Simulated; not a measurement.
# BeSeO4: one candidate of a structure search, part 2 of 3

Where does this trial cell of BeSeO4 go when cell and atoms are let free?

DFT PBE, scalar-relativistic, plane waves, PAW.

## (5) Another rough relaxation

The end of the coarse run is made exact in the group found at a tolerance of 0.06 Å and reduced to its primitive cell.

The input, input.yaml:

```yaml
crystal:
  lattice:
    - [0.0, 3.1505697234, 3.1505697234]
    - [3.1505697234, 0.0, 3.1505697234]
    - [3.1505697234, 3.1505697234, 0.0]
  atoms:
    - { symbol: Be, position: [0.0, 0.0, 0.0] }
    - { symbol: Se, position: [0.25, 0.25, 0.25] }
    - { symbol: O, position: [0.6260442336, 0.6260442336, 0.1218672992], spin: 0.96 }
    - { symbol: O, position: [0.6260442336, 0.1218672992, 0.6260442336], spin: 0.96 }
    - { symbol: O, position: [0.1218672992, 0.6260442336, 0.6260442336], spin: 0.96 }
    - { symbol: O, position: [0.6260442336, 0.6260442336, 0.6260442336], spin: 0.96 }
basis:
  ecutwfc: 420
kpoints:
  mp_grid: { grid: [6, 6, 6] }
hamiltonian:
  xc: pbe
scf:
  occupations: { method: gaussian, width: 0.1 }
  lower_state_search: "off"
output:
  forces: true
  stress: true
  eigenvalues: true
  populations: true
magnetization:
  spin_polarized: true
relax:
  adjacent_minimum: "off"
  f_tol: 0.04
  max_steps: 70
  cell: { stress_tol: 0.4 }
```

On the command line:

```
> dft run input.yaml --threads 1 --pin off --max-ram 2560MiB --backend cpu --events-out ev --progress --plain --runs-dir out
```

The program printed (excerpt; [...] marks lines left out):

```text
[...]
relax step   4: F+E_penalty+E_count = -7813.03308637 eV  Δ(F+E_penalty+E_count) = +6.852e-3 eV  max|allowed force component| = 2.450e-2 eV/Å  Δτ_max = 0.0000 Å  P = -0.122 GPa  Ω = 60.918 Å³  stress off target by 1.22e-1 GPa  SCF on the basis re-selected at this cell (its energy is not [...]
SCF converged after 5 iterations
Magnetization: 2.4057 μB (22.2029 up, 19.7971 down)
[...]
    - { symbol: O, position: [0.11868727483886021, 0.6271042417203798, 0.6271042417203798] }
    - { symbol: O, position: [0.6271042417203798, 0.6271042417203798, 0.6271042417203798] }
--- Löwdin populations: 6 sites ---
  site symbol       q [e]    m [muB]
     0     Be      0.5827    -0.0212
     1     Se     15.5418     0.2318
     2      O      6.3798     0.5538
     3      O      6.3798     0.5538
     4      O      6.3798     0.5538
     5      O      6.3798     0.5538
  spilling = 0.008479 (of n_electrons = 42.000000)
```

Wall time 40 s (1 thread of AMD EPYC 7R43 (Zen 3), shared host); peak memory 0.42 GiB.

By site:

| atom | moment in the atom's sphere (μB) | Löwdin electrons |
| --- | --- | --- |
| Be1 | -0.02 | 0.58 |
| Se2 | 0.17 | 15.54 |
| O3 | 0.53 | 6.38 |
| O4 | 0.53 | 6.38 |
| O5 | 0.53 | 6.38 |
| O6 | 0.53 | 6.38 |

The Löwdin counts miss 0.36 of the 42 electrons, which the atomic orbitals do not span, so they are no charges.

## (6) Final relaxation

The end of the coarse run is made exact in the group found at a tolerance of 0.06 Å and reduced to its primitive cell.

The input, input.yaml:

```yaml
crystal:
  lattice:
    - [0.0, 3.1229926693, 3.1229926693]
    - [3.1229926693, 0.0, 3.1229926693]
    - [3.1229926693, 3.1229926693, 0.0]
  atoms:
    - { symbol: Be, position: [0.0, 0.0, 0.0] }
    - { symbol: Se, position: [0.75, 0.75, 0.75], spin: 0.18 }
    - { symbol: O, position: [0.3728957583, 0.3728957583, 0.3728957583], spin: 0.59 }
    - { symbol: O, position: [0.8813127252, 0.3728957583, 0.3728957583], spin: 0.59 }
    - { symbol: O, position: [0.3728957583, 0.3728957583, 0.8813127252], spin: 0.59 }
    - { symbol: O, position: [0.3728957583, 0.8813127252, 0.3728957583], spin: 0.59 }
basis:
  ecutwfc: 420
kpoints:
  mp_grid: { grid: [10, 10, 10] }
hamiltonian:
  xc: pbe
scf:
  occupations: { method: gaussian, width: 0.1 }
output:
  forces: true
  stress: true
  eigenvalues: true
  populations: true
magnetization:
  spin_polarized: true
relax:
  adjacent_minimum: "off"
  f_tol: 0.01
  max_steps: 80
  cell: { stress_tol: 0.05 }
```

On the command line:

```
> dft run input.yaml --threads 1 --pin off --max-ram 2560MiB --backend cpu --events-out ev --progress --plain --runs-dir out
```

The program printed:

```text
Warning: RAYON_NUM_THREADS=1 ignored (pool sized by the plan → 1); use --threads N
Engine: dft, x86_64-unknown-linux-gnu
Pseudopotentials: kind: paw
Pseudopotential: Be, paw, valence charge 2, recommended cutoff 420 eV (normal), Be.paw
Pseudopotential: Se, paw, valence charge 16, recommended cutoff 420 eV (normal), Se.paw
Pseudopotential: O, paw, valence charge 6, recommended cutoff 420 eV (normal), O.paw
Functional definition: PBE
  parameter kappa = 0.804
  parameter beta = 0.06672455060314922
  exchange = pbe_x(kappa = kappa, mu = beta*pi^2/3)
  correlation = pbe_c(beta = beta)
Crystal: 6 atoms, lattice volume = 60.918 Å³
Basis set: ecut = 420 eV, 1243 PW (Γ), exchange–correlation on 60×60×60 points (8 copies of the dense FFT grid, shifted against one another)
Bands: 29, of which v1, the nominal top of the filled ones, is band 21 counted from 1 (20 counted from 0)
Symmetry: 24 space group operations
Space group: F-43m (ITA 216), of the structure as read, at distance tolerance 3.9e-5 Å
Magnetic group: BNS 216.74 (UNI 1576), of the structure as read, at distance tolerance 3.9e-5 Å
k-points: 47 of 1000 (time reversal used)
Non-local potential: Be, projectors of the file, l = 0: 2, l = 1: 2, l = 2: 1
Non-local potential: Se, projectors of the file, l = 0: 2, l = 1: 2, l = 2: 3, l = 3: 1
Non-local potential: O, projectors of the file, l = 0: 2, l = 1: 2, l = 2: 1
PAW form: soft (Blöchl's): semilocal exchange-correlation on the pseudo side does not see the compensation charge
PAW one-centre angular grid: Be, 110 points (default); XC on 64 Gauss nodes
PAW one-centre angular grid: Se, 590 points (default); XC on 64 Gauss nodes
PAW one-centre angular grid: O, 110 points (default); XC on 64 Gauss nodes
Initial density: superposition of atomic densities (chi_scale 0.1, normalization cell, long waves kept (reshape's long-wave potential 0.04 eV rms))
Starting moments: Σ|m| = 2.54 μB on 5 of 6 sites
Initial wavefunctions: pseudopotential atomic-orbital guess
Functional: x = pbe(κ = 0.804, μ = 0.2195149727645171), c = pbe(β = 0.06672455060314922)
SCF iter   1: F=—  HF=-7813.817433 eV  |F-HF|=—  |Δ(HF+E_count)|=         —  Δρ=4.20e-2 (↑4.20e-2 ↓3.78e-2)  dr2=3.91e0  dr2_m=8.16e-2  M=2.125 μB ∫|m|=2.162 μB  β_m=0.30  ethr=3.10e-3  ⟨swp⟩=7.6  Hψ=11689  notcnv=0
preconditioner: auto → Kerker (q_TF=auto, 2.564 Å⁻¹)  [metal: Δε(μ)=0.020 eV  Ē_g=10.573 eV  σ=0.100 eV  W_gap=0.11  n_scr=14 (ndim 8)  ℏωp=26.9 eV  f_vac=0.000  D(μ)=3.69/eV (n_scr^D=26)]
spin=Collinear: Kerker preconditioning applied to the charge; magnetization (m = ρ↑ − ρ↓) channel mixes plain (no charge-response kernel on spin).
SCF iter   2: F=—  HF=-7813.273708 eV  |F-HF|=—  |Δ(HF+E_count)|=   5.44e-1  Δρ=2.39e-2 (↑1.89e-2 ↓2.39e-2)  dr2=8.63e-1  dr2_m=3.44e-2  M=2.047 μB ∫|m|=2.087 μB  β_m=0.30  ethr=3.10e-3  ⟨swp⟩=2.0  Hψ=3940  notcnv=0  defer=230
SCF iter   3: F=—  HF=-7813.097179 eV  |F-HF|=—  |Δ(HF+E_count)|=   1.77e-1  Δρ=1.54e-2 (↑8.15e-3 ↓1.54e-2)  dr2=2.37e-1  dr2_m=1.88e-2  M=2.016 μB ∫|m|=2.061 μB  β_m=0.30  ethr=2.06e-3  ⟨swp⟩=2.0  Hψ=2900  notcnv=0  defer=228
SCF iter   4: F=—  HF=-7813.011766 eV  |F-HF|=—  |Δ(HF+E_count)|=   8.54e-2  Δρ=6.65e-3 (↑5.96e-3 ↓6.65e-3)  dr2=2.43e-2  dr2_m=9.01e-3  M=2.050 μB ∫|m|=2.099 μB  β_m=1.00  ethr=5.64e-4  ⟨swp⟩=3.0  Hψ=5134  notcnv=0  defer=226
SCF iter   5: F=—  HF=-7813.012387 eV  |F-HF|=—  |Δ(HF+E_count)|=   6.21e-4  Δρ=3.88e-3 (↑3.88e-3 ↓2.37e-3)  dr2=1.21e-2  dr2_m=6.87e-4  M=2.022 μB ∫|m|=2.084 μB  β_m=0.30  ethr=5.79e-5  ⟨swp⟩=2.0  Hψ=4330  notcnv=0  defer=221
SCF iter   6: F=—  HF=-7813.012123 eV  |F-HF|=—  |Δ(HF+E_count)|=   2.65e-4  Δρ=1.09e-3 (↑8.11e-4 ↓1.09e-3)  dr2=8.65e-4  dr2_m=1.87e-4  M=2.023 μB ∫|m|=2.085 μB  β_m=0.30  ethr=2.88e-5  ⟨swp⟩=1.7  Hψ=3105  notcnv=0  defer=219
SCF iter   7: F=—  HF=-7813.012759 eV  |F-HF|=—  |Δ(HF+E_count)|=   6.36e-4  Δρ=8.87e-4 (↑7.15e-4 ↓8.87e-4)  dr2=7.77e-4  dr2_m=2.34e-4  M=2.024 μB ∫|m|=2.087 μB  β_m=0.30  ethr=2.06e-6  ⟨swp⟩=2.7  Hψ=4473  notcnv=0  defer=218
SCF iter   8: F=—  HF=-7813.013039 eV  |F-HF|=—  |Δ(HF+E_count)|=   2.80e-4  Δρ=5.63e-4 (↑5.63e-4 ↓5.19e-4)  dr2=6.20e-6  dr2_m=1.60e-4  M=2.030 μB ∫|m|=2.094 μB  β_m=1.00  ethr=1.85e-6  ⟨swp⟩=2.5  Hψ=4059  notcnv=0  defer=218
SCF iter   9: F=—  HF=-7813.013239 eV  |F-HF|=—  |Δ(HF+E_count)|=   1.99e-4  Δρ=3.86e-4 (↑3.86e-4 ↓2.46e-4)  dr2=1.32e-5  dr2_m=5.40e-5  M=2.038 μB ∫|m|=2.104 μB  β_m=1.00  ethr=1.48e-8  ⟨swp⟩=2.0  Hψ=4610  notcnv=0  defer=218
SCF iter  10: F=—  HF=-7813.013374 eV  |F-HF|=—  |Δ(HF+E_count)|=   1.36e-4  Δρ=2.54e-4 (↑2.19e-4 ↓2.54e-4)  dr2=5.55e-6  dr2_m=3.04e-5  M=2.047 μB ∫|m|=2.113 μB  β_m=1.00  ethr=1.48e-8  ⟨swp⟩=2.0  Hψ=4294  notcnv=0  defer=218
SCF iter  11: F=—  HF=-7813.013477 eV  |F-HF|=—  |Δ(HF+E_count)|=   1.02e-4  Δρ=2.25e-4 (↑2.25e-4 ↓2.05e-4)  dr2=4.09e-7  dr2_m=2.58e-5  M=2.055 μB ∫|m|=2.122 μB  β_m=1.00  ethr=1.32e-8  ⟨swp⟩=2.0  Hψ=4255  notcnv=0  defer=218
SCF iter  12: F=—  HF=-7813.013554 eV  |F-HF|=—  |Δ(HF+E_count)|=   7.72e-5  Δρ=2.10e-4 (↑2.10e-4 ↓1.87e-4)  dr2=5.70e-7  dr2_m=2.19e-5  M=2.062 μB ∫|m|=2.129 μB  β_m=1.00  ethr=9.74e-10  ⟨swp⟩=2.0  Hψ=4316  notcnv=0  defer=218
SCF iter  13: F=—  HF=-7813.013618 eV  |F-HF|=—  |Δ(HF+E_count)|=   6.40e-5  Δρ=2.77e-4 (↑2.77e-4 ↓1.52e-4)  dr2=9.93e-6  dr2_m=2.25e-5  M=2.070 μB ∫|m|=2.137 μB  β_m=1.00  ethr=9.74e-10  ⟨swp⟩=2.0  Hψ=4324  notcnv=0  defer=218
SCF iter  14: F=—  HF=-7813.013658 eV  |F-HF|=—  |Δ(HF+E_count)|=   4.02e-5  Δρ=2.90e-4 (↑2.90e-4 ↓1.52e-4)  dr2=1.43e-5  dr2_m=2.02e-5  M=2.076 μB ∫|m|=2.144 μB  β_m=1.00  ethr=9.74e-10  ⟨swp⟩=2.0  Hψ=4549  notcnv=0  defer=218
SCF iter  15: F=—  HF=-7813.013697 eV  |F-HF|=—  |Δ(HF+E_count)|=   3.84e-5  Δρ=2.66e-4 (↑2.66e-4 ↓1.40e-4)  dr2=1.20e-5  dr2_m=1.68e-5  M=2.083 μB ∫|m|=2.150 μB  β_m=1.00  ethr=9.74e-10  ⟨swp⟩=2.0  Hψ=4080  notcnv=0  defer=218
SCF iter  16: F=—  HF=-7813.013729 eV  |F-HF|=—  |Δ(HF+E_count)|=   3.26e-5  Δρ=2.58e-4 (↑2.58e-4 ↓1.35e-4)  dr2=1.22e-5  dr2_m=1.48e-5  M=2.088 μB ∫|m|=2.156 μB  β_m=1.00  ethr=9.74e-10  ⟨swp⟩=2.0  Hψ=4069  notcnv=0  defer=218
SCF iter  17: F=—  HF=-7813.013759 eV  |F-HF|=—  |Δ(HF+E_count)|=   2.95e-5  Δρ=2.92e-4 (↑2.92e-4 ↓1.51e-4)  dr2=2.08e-5  dr2_m=1.47e-5  M=2.094 μB ∫|m|=2.162 μB  β_m=1.00  ethr=9.74e-10  ⟨swp⟩=2.0  Hψ=4065  notcnv=0  defer=218
SCF iter  18: F=—  HF=-7813.013780 eV  |F-HF|=—  |Δ(HF+E_count)|=   2.18e-5  Δρ=2.67e-4 (↑2.67e-4 ↓1.41e-4)  dr2=1.71e-5  dr2_m=1.22e-5  M=2.099 μB ∫|m|=2.168 μB  β_m=0.30  ethr=9.74e-10  ⟨swp⟩=2.0  Hψ=4077  notcnv=0  defer=218
Mixer restart at iter 18: flushing history
spin-set hold released at iteration 18 (site moments' squared step at or under half its running peak, from the soft ceiling on): the magnetisation degrees of freedom join the quasi-Newton model from the next iteration; the mixer history was flushed
SCF iter  19: F=—  HF=-7813.013802 eV  |F-HF|=—  |Δ(HF+E_count)|=   2.17e-5  Δρ=2.34e-4 (↑2.34e-4 ↓1.60e-4)  dr2=7.18e-6  dr2_m=1.58e-5  M=2.102 μB ∫|m|=2.170 μB  β_m=0.61  ethr=9.74e-10  ⟨swp⟩=2.0  Hψ=4046  notcnv=0  defer=218
SCF iter  20: F=—  HF=-7813.013845 eV  |F-HF|=—  |Δ(HF+E_count)|=   4.24e-5  Δρ=2.65e-4 (↑2.65e-4 ↓1.57e-4)  dr2=7.84e-6  dr2_m=2.41e-5  M=2.111 μB ∫|m|=2.180 μB  β_m=0.77  ethr=9.74e-10  ⟨swp⟩=2.8  Hψ=4735  notcnv=0  defer=218
SCF iter  21: F=—  HF=-7813.013868 eV  |F-HF|=—  |Δ(HF+E_count)|=   2.36e-5  Δρ=1.85e-4 (↑1.71e-4 ↓1.85e-4)  dr2=1.12e-6  dr2_m=1.74e-5  M=2.122 μB ∫|m|=2.192 μB  β_m=0.12  ethr=9.74e-10  ⟨swp⟩=2.5  Hψ=4855  notcnv=0  defer=218
SCF iter  22: F=—  HF=-7813.013877 eV  |F-HF|=—  |Δ(HF+E_count)|=   9.18e-6  Δρ=1.51e-4 (↑1.51e-4 ↓1.34e-4)  dr2=8.56e-7  dr2_m=1.06e-5  M=2.127 μB ∫|m|=2.197 μB  β_m=0.31  ethr=9.74e-10  ⟨swp⟩=2.0  Hψ=4024  notcnv=0  defer=218
SCF iter  23: F=—  HF=-7813.013901 eV  |F-HF|=—  |Δ(HF+E_count)|=   2.31e-5  Δρ=6.90e-5 (↑6.90e-5 ↓6.14e-5)  dr2=2.27e-7  dr2_m=2.15e-6  M=2.144 μB ∫|m|=2.215 μB  β_m=0.59  ethr=9.74e-10  ⟨swp⟩=3.4  Hψ=5536  notcnv=0  defer=218
SCF iter  24: F=—  HF=-7813.013907 eV  |F-HF|=—  |Δ(HF+E_count)|=   6.42e-6  Δρ=5.21e-6 (↑4.26e-6 ↓5.21e-6)  dr2=1.03e-8  dr2_m=9.75e-9  M=2.160 μB ∫|m|=2.231 μB  β_m=0.60  ethr=2.38e-10  ⟨swp⟩=6.4  Hψ=13773  notcnv=0
iter 25 did not close the SCF: its close was put off until two iterations running show no level that it waits for move by more than its bar (scf_convergence_deferred on its scf_iter line)
SCF iter  25: F=-7813.013907 eV  HF=-7813.013907 eV  |F-HF|=1.22e-9  |Δ(HF+E_count)|=   1.63e-8  Δρ=1.92e-6 (↑1.92e-6 ↓1.53e-6)  dr2=1.40e-9  dr2_m=1.06e-9  M=2.159 μB ∫|m|=2.231 μB  β_m=0.80  ethr=2.45e-11  ⟨swp⟩=3.1  Hψ=7131  notcnv=0
SCF iter  26: F=-7813.013907 eV  HF=-7813.013907 eV  |F-HF|=1.00e-10  |Δ(HF+E_count)|=   2.24e-9  Δρ=5.47e-7 (↑5.47e-7 ↓4.08e-7)  dr2=5.11e-11  dr2_m=1.10e-10  M=2.159 μB ∫|m|=2.230 μB  ethr=3.34e-12  ⟨swp⟩=1.1  Hψ=6789  notcnv=0
SCF 1 converged in 26 iterations: F = -7813.013907 eV  dr2 = 5.11e-11
relax step   1: F+E_penalty+E_count = -7813.01390695 eV  Δ(F+E_penalty+E_count) = +0.000e0 eV  max|allowed force component| = 3.353e-2 eV/Å  Δτ_max = 0.0000 Å  P = -0.429 GPa  Ω = 60.918 Å³  (26 SCF iters, dr2 threshold 1.00e-7 eV, accepted)
[... from here on, the SCF cycles and remarks between the steps are left out ...]
relax step   2: F+E_penalty+E_count = -7813.01563432 eV  Δ(F+E_penalty+E_count) = -1.727e-3 eV  max|allowed force component| = 2.973e-2 eV/Å  Δτ_max = 0.0019 Å  P = -0.107 GPa  Ω = 60.716 Å³  energy of the carried Pulay correction = +9.740e-4 eV  (8 SCF iters, dr2 threshold 4.61e-7 eV, accepted)
relax step   3: F+E_penalty+E_count = -7813.01742534 eV  Δ(F+E_penalty+E_count) = -1.791e-3 eV  max|allowed force component| = 3.868e-3 eV/Å  Δτ_max = 0.0087 Å  P = -0.112 GPa  Ω = 60.568 Å³  energy of the carried Pulay correction = +1.690e-3 eV  (10 SCF iters, dr2 threshold 5.52e-8 eV, accepted)
relax step   4: F+E_penalty+E_count = -7813.01799777 eV  Δ(F+E_penalty+E_count) = -5.724e-4 eV  max|allowed force component| = 4.961e-4 eV/Å  Δτ_max = 0.0019 Å  P = -0.022 GPa  Ω = 60.465 Å³  energy of the carried Pulay correction = +2.192e-3 eV  (11 SCF iters, dr2 threshold 3.16e-8 eV, accepted)
relax step   5: F+E_penalty+E_count = -7813.01609295 eV  Δ(F+E_penalty+E_count) = +1.905e-3 eV  max|allowed force component| = 6.347e-4 eV/Å  Δτ_max = 0.0000 Å  P = -0.091 GPa  Ω = 60.465 Å³  stress off target by 9.06e-2 GPa  SCF on the basis re-selected at this cell (its energy is not comparable with the rows above)  (8 SCF iters)
relax step   6: F+E_penalty+E_count = -7813.01652418 eV  Δ(F+E_penalty+E_count) = -4.312e-4 eV  max|allowed force component| = 3.849e-4 eV/Å  Δτ_max = 0.0007 Å  P = +0.008 GPa  Ω = 60.380 Å³  energy of the carried Pulay correction = +4.063e-4 eV  (10 SCF iters, dr2 threshold 2.05e-8 eV, accepted)
relax step   7: F+E_penalty+E_count = -7813.01612585 eV  Δ(F+E_penalty+E_count) = +3.983e-4 eV  max|allowed force component| = 3.334e-4 eV/Å  Δτ_max = 0.0000 Å  P = +0.002 GPa  Ω = 60.380 Å³  stress off target by 1.69e-3 GPa  SCF on the basis re-selected at this cell (its energy is not comparable with the rows above)  (7 SCF iters)
basis re-selected at this cell: Δ(F+E_penalty+E_count) = +3.983e-4 eV, ΔP = -0.006 GPa vs the last step (what re-selecting the basis moved, of the pressure what is left beyond the Pulay correction that the steps carried, after the strain that the cell walked since its last selection, with what the two solves' SCF thresholds leave and, on support functions, any second-order correction that the steps lacked; it is no measure of the basis error at this ecutwfc). This SCF's stress stands 1.69e-3 GPa from its target on what of the cell is left free (relax.cell.stress_tol is 5.00e-2 GPa) and its largest allowed force component is 3.33e-4 eV/Å (relax.f_tol is 1.00e-2 eV/Å): within both
SCF converged after 7 iterations
Magnetization: 1.5733 μB (21.7867 up, 20.2133 down)
Absolute magnetization: 1.6192 μB (∫|ρ↑−ρ↓|, with the PAW one-centre terms)
Spin contamination: 0.0122 ħ² per cell (⟨S²⟩ above its minimum at these occupations)
Per-site moments (μB) at R_I (Å): [(-0.012648897001219577, 1.0625246566592828), (0.09414488766455363, 1.067672287251886), (0.35333651164925733, 0.8840873582570477), (0.35333651164925745, 0.8840873582570477), (0.35333651164925706, 0.8840873582570477), (0.353336511649257, 0.8840873582570477)]
Free energy (F): -7813.016126 eV
Harris-Foulkes:  -7813.016126 eV  (|F-HF|=5.46e-12)
Internal energy: -7812.987370 eV  (E = F + TS)
E sigma→0 (E₀):  -7813.001748 eV
Entropy (-TS):   -0.028756 eV (-4.793 meV/atom)
Fermi energy:    8.133711 eV
--- Per-component energies (eV) ---
  E_band       = -387.830491
  E_kinetic    = 807.892163
  E_local      = -3384.843920  (includes V_loc(G=0)·N_el)
  E_nonlocal   = -394.397460
  E_hartree    = 1493.142466
  E_xc         = -409.174837
  E_vxc        = -482.623893  (∫ρ·V_xc dr)
  E_paw        = -2597.019249  (= ΣΔE_a)
  E_vpaw       = 79.849533  (= ΣTr[D̂ρ^β])
  E_aug_tail   = 0.008042  (compensation charges beyond the density's cutoff)
  E_ewald      = -3328.594574
  E_smearing   = -0.028756  (= −TS)
  E_closure    = 0.000000  (closes the sum)
  Σ components = -7813.016126   (vs F -7813.016126, Δ=0.00e0)
--- Forces (eV/Å), atoms counted from 1 ---
  atom   1  Be    -0.00000000     0.00000000     0.00000000
  atom   2  Se    -0.00000000     0.00000000     0.00000000
  atom   3  O     -0.00033335    -0.00033335    -0.00033335
  atom   4  O     -0.00033335     0.00033335     0.00033335
  atom   5  O      0.00033335     0.00033335    -0.00033335
  atom   6  O      0.00033335    -0.00033335     0.00033335
  max |Σ_I F_I| component: 1.55e-16 eV/Å
--- Stress (GPa, compression-positive) ---
        0.001692       0.000000       0.000000
        0.000000       0.001692      -0.000000
        0.000000      -0.000000       0.001692
  P = ⅓ Tr σ = 0.0017 GPa (0.017 kbar)
--- Band table (eV; the first three rows and the last of 94) ---
  k-point 0 ↑: bands = ["-40.9925", "-40.9925", "-40.9925", "-40.9895", "-40.9895", "-12.6505", "-8.6358", "-8.6358", "-8.6358", "-4.4396", "0.9071", "1.9392", "1.9392", "1.9392", "3.8708", "3.8708", "6.5494", "6.5494", "6.5494", "7.8363", "7.8363", "7.8363", "8.7678", "8.7678", "8.7678", "9.7541", "14.5476", "14.5476", "14.5476"]
[... 3 lines left out ...]
--- Relaxed structure (5 steps of the walk, 5 accepted, 2 SCFs on fresh bases) ---
  F+E_penalty+E_count = -7813.01612585 eV   max|allowed force component| = 3.334e-4 eV/Å   (the final SCF, on the basis selected at the relaxed cell)
  cell:  # Å, volume = 60.3805 Å³
    - [5.506996974350492e-33, 3.113786768928581, 3.113786768928581]
    - [3.113786768928581, 8.662536797240606e-33, 3.113786768928581]
    - [3.113786768928581, 3.113786768928581, -5.601320344572943e-33]
  atoms:
    - { symbol: Be, position: [3.1823705550608176e-20, -5.786128281928582e-20, -2.8930641409674704e-21] }
    - { symbol: Se, position: [0.7500000000000001, 0.7500000000000001, 0.7500000000000001] }
    - { symbol: O, position: [0.3716766851262634, 0.3716766851262634, 0.3716766851262634] }
    - { symbol: O, position: [0.8849699446212098, 0.3716766851262634, 0.3716766851262634] }
    - { symbol: O, position: [0.3716766851262634, 0.3716766851262634, 0.8849699446212098] }
    - { symbol: O, position: [0.3716766851262634, 0.8849699446212098, 0.3716766851262634] }
--- Löwdin populations: 6 sites ---
  site symbol       q [e]    m [muB]
     0     Be      0.5803    -0.0131
     1     Se     15.5299     0.1306
     2      O      6.3829     0.3675
     3      O      6.3829     0.3675
     4      O      6.3829     0.3675
     5      O      6.3829     0.3675
  spilling = 0.008533 (of n_electrons = 42.000000)
```

Wall time 3.8 min (1 thread of AMD EPYC 7R43 (Zen 3), shared host); peak memory 0.5 GiB.

Relaxation path:

```csv
step,E - E(step 1) (eV/cell),largest force component (eV/Å),pressure (GPa),volume (Å³)
1,0.0000,0.0335,-0.43,60.92
2,-0.0017,0.0297,-0.11,60.72
3,-0.0035,0.0039,-0.11,60.57
4,-0.0041,0.0005,-0.02,60.47
5,-0.0022,0.0006,-0.09,60.47
6,-0.0026,0.0004,0.01,60.38
7,-0.0022,0.0003,0.00,60.38
```

Step 1 is the start. Steps 5, 7 each repeat the geometry before them on a plane-wave basis chosen anew, so the energy can jump there without any move.

Lengths and angles in the start's conventional setting:

|  | before | after | change |
| --- | --- | --- | --- |
| a (Å) | 6.246 | 6.228 | -0.3 % |
| b (Å) | 6.246 | 6.228 | -0.3 % |
| c (Å) | 6.246 | 6.228 | -0.3 % |
| volume (Å³/atom) | 10.15 | 10.06 | -0.9 % |
| shortest distance (Å) | 2.171 | 2.143 | -1.3 % |
| space group (0.01 Å) | F-43m | F-43m | same |

The run keeps the 24 symmetry operations of the start, so it could not have lowered the symmetry.

Per atom:

| atom | moment in the atom's sphere (μB) | Löwdin electrons |
| --- | --- | --- |
| Be1 | -0.01 | 0.58 |
| Se2 | 0.09 | 15.53 |
| O3 | 0.35 | 6.38 |
| O4 | 0.35 | 6.38 |
| O5 | 0.35 | 6.38 |
| O6 | 0.35 | 6.38 |

The Löwdin counts miss 0.36 of the 42 electrons, which the atomic orbitals do not span, so they are no charges.

(Continued in part 3 of 3.)
